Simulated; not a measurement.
Program: an electronic-structure code.

Input:

```yaml
crystal:
  lattice:
    - [0.0, 4.4166, 4.4166]
    - [4.4166, 0.0, 4.4166]
    - [4.4166, 4.4166, 0.0]
  atoms:
    - { symbol: Mg, position: [0.01835347, -0.00080121, -0.02960637] }
    - { symbol: O, position: [0.28396974, 0.26555631, 0.23128166] }
    - { symbol: Mg, position: [-0.02100933, -0.03266011, 0.48366332] }
    - { symbol: O, position: [0.28863216, 0.21890399, 0.71460131] }
    - { symbol: Mg, position: [-0.08695965, 0.41385709, 0.25976059] }
    - { symbol: O, position: [0.26088191, 0.76141343, 0.21666178] }
    - { symbol: Mg, position: [0.07146653, 0.47924558, 0.4822318] }
    - { symbol: O, position: [0.27692395, 0.7896739, 0.71439946] }
    - { symbol: Mg, position: [0.49814152, 0.01238429, -0.02920626] }
    - { symbol: O, position: [0.76512183, 0.21921001, 0.23186079] }
    - { symbol: Mg, position: [0.51184908, 0.01220695, 0.46411646] }
    - { symbol: O, position: [0.78008883, 0.28124901, 0.65885692] }
    - { symbol: Mg, position: [0.51181321, 0.51932827, -0.03002226] }
    - { symbol: O, position: [0.71885105, 0.78432448, 0.23175244] }
    - { symbol: Mg, position: [0.4666325, 0.57088193, 0.48374507] }
    - { symbol: O, position: [0.71766587, 0.77885817, 0.71524464] }
    - { symbol: Ga, position: [0.05373291, 0.55484121, 0.83529396] }
magnetization:
  spin_polarized: true
basis:
  ecutwfc: 420.0
kpoints:
  mp_grid: { grid: [2, 2, 2] }
hamiltonian:
  xc: lda
  pseudopotentials: { kind: paw, paw: { folder: soft_1 } }
scf:
  occupations: { method: gaussian, width: 0.02 }
  lower_state_search: "off"
  max_iter: 59
neb:
  images: 6
  f_tol: 0.05
  max_iterations: 8
  order_check: false
  climbing: immediate
  final_atoms:
    - { symbol: Mg, position: [-0.01246035, 0.03011701, -0.01899403] }
    - { symbol: O, position: [0.21100426, 0.28545722, 0.28125122] }
    - { symbol: Mg, position: [0.00152158, 0.02921098, 0.48781212] }
    - { symbol: O, position: [0.22231637, 0.28546654, 0.71089866] }
    - { symbol: Mg, position: [0.03277473, 0.51597596, -0.07029531] }
    - { symbol: O, position: [0.21546683, 0.76882069, 0.23511894] }
    - { symbol: Mg, position: [-0.01232064, 0.53592085, 0.48815541] }
    - { symbol: O, position: [0.23859099, 0.78324822, 0.73911628] }
    - { symbol: Mg, position: [0.58643848, -0.25966816, 0.08638235] }
    - { symbol: O, position: [0.71934924, 0.34129155, 0.21888753] }
    - { symbol: Mg, position: [0.48123753, 0.02975785, 0.5011705] }
    - { symbol: O, position: [0.78199549, 0.28467356, 0.72105698] }
    - { symbol: Mg, position: [0.42783107, 0.51790685, 0.02125414] }
    - { symbol: O, position: [0.73446652, 0.76830698, 0.28099999] }
    - { symbol: Mg, position: [0.52054868, 0.51670512, 0.53284644] }
    - { symbol: O, position: [0.78068233, 0.76824701, 0.71590595] }
    - { symbol: Ga, position: [0.44619371, 0.16475017, 0.94507033] }
  n_images: 5
```

Run as:

```bash
$ dft run input.yaml --threads 2 --pin off --max-ram 5120MiB --backend cpu --events-out ev --progress --plain --runs-dir out
```

What does the program answer?

The program refused the input.

```
Error: YAML parse error: error: line 61 column 3: unknown field `n_images`, expected one of images, spring, climbing, order_check, relax_end_points, f_tol, exx_force_gate, max_iterations, max_displacement, density_extrapolation, optimiser, initial_path, freeze_fraction, magnetization_jump, magnetization_bend, levels_near_fermi, parallel_images, constraints, final_atoms
  --> <input>:61:3
   |
59 |     - { symbol: O, position: [0.78068233, 0.76824701, 0.71590595] }
60 |     - { symbol: Ga, position: [0.44619371, 0.16475017, 0.94507033] …
61 |   n_images: 5
   |   ^ unknown field `n_images`, expected one of images, spring, climbing, order_check, relax_end_points, f_tol, exx_force_gate, max_iterations, max_displacement, density_extrapolation, optimiser, initial_path, freeze_fraction, magnetization_jump, magnetization_bend, levels_near_fermi, parallel_images, constraints, final_atoms
62 | checkpoint: { write: ck, compress: false, write_wavefunctions: fals…
```

The LDA path search behind this (17 atoms in its input) lasted 0.02 s of wall time on 2 threads of Intel Xeon Platinum 8488C (Sapphire Rapids). The host was shared with other jobs. The program was a development build.
